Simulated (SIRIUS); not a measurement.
TiO, 4 atoms in the cell. The typed cell holds 4 atoms: a = 3.031 Å, b = 3.238 Å, c = 5.250 Å, α = 90.00°, β = 90.00°, γ = 90.00°.  The cell isn't the ideal one: atom 3 moved 0.15 Å.

| Quantity | Value |
| --- | --- |
| Program | SIRIUS 7.10.0 |
| Task | single point |
| Functional | PBE |
| Potentials or basis | PseudoDojo 0.4 PBE stringent (scalar relativistic) |
| Cutoff | 1254 eV |
| Density cutoff | 5016 eV |
| k mesh | 5 × 4 × 3 |
| Occupations | fermi-dirac, width 0.05 eV |
| Spin | no spin polarisation |
| Libxc names | ["XC_GGA_X_PBE", "XC_GGA_C_PBE"] |
| Energy tol | 1e-08 Ha |
| Density tol | 1e-06 |
| Mixer | anderson |
| Mixing beta | 0.7 |
| Max scf | 100 |
| Radial cutoff for the potentials' integrals | 6.5 bohr |

Potentials or basis: PseudoDojo 0.4 PBE stringent (scalar relativistic).

Command:

```sh
$ upf_to_json O.upf
$ upf_to_json Ti.upf
$ OMP_NUM_THREADS=1 sirius.scf --input=sirius.json --output=out.json --task=0
```

Hardware: 1 thread of Arm Neoverse V2, with other jobs on the host.

Task: Estimate the wall time of this run.

Result: Run time: 2.5 min on 1 thread of Arm Neoverse V2, with other jobs on the host, peak memory 0.54 GiB. Counts: scf iterations 15, k points 31, plane waves 5197, bands 27.
